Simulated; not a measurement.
LiRh:

```
CELL_PARAMETERS angstrom
2.65230 0.00000 0.00000
-1.32615 2.29696 0.00000
0.00000 0.00000 4.32660
ATOMIC_POSITIONS crystal
Rh 0.66667 0.33333 0.00000
Li 0.00000 0.00000 0.50000
```

The cell comes from a database or a generator and needn't be the stable form of this composition.

| Property | Result |
| --- | --- |
| Program | unnamed code |
| Task | relaxation of cell and atoms |
| Functional | PBEsol |
| Dispersion | D3(BJ) |
| Potentials or basis | all-electron LAPW, scalar-relativistic |
| Basis error allowed | 0.001 eV/atom |
| k mesh | 11 × 11 × 6 |
| Occupations | fermi-dirac, width 0.05 eV |
| Spin | no spin polarisation |

At the start: volume 13.18 Å³/atom.

Problem. Where does the relaxation end?

Solution. Over 5 steps the energy falls by 20.2 meV/atom and the volume is 12.36 Å³/atom (-6.2 %); space group P-6m2 (No. 187, to 0.05 Å).

Step by step:
```tsv
step	energy change (eV)	largest force (eV/Å)	volume (Å³)
1	0.0000	0.0000	26.36
2	-0.0317	0.0000	24.23
3	-0.0404	0.0000	24.79
4	-0.0405	0.0000	24.72
5	-0.0405	0.0000	24.72
```

Final structure:
```
Rh Li
1.0
     2.60176    0.00000    0.00000
    -1.30088    2.25319    0.00000
     0.00000    0.00000    4.21728
Rh Li
1 1
Direct
  0.66667 0.33333 0.00000
  0.00000 0.00000 0.50000
```

The PBEsol+D3(BJ) cell relaxation behind this (2 atoms in its input) took 52 s (wall time) on one thread of Intel Xeon Platinum 8259CL (Skylake/Cascade Lake), with a peak memory of 0.39 GiB. The command was `dft run input.yaml --threads 1 --pin off --max-ram 3072MiB --backend cpu --events-out ev --progress --plain --runs-dir out`. The host was shared, so the time is rough. The program was a development build.
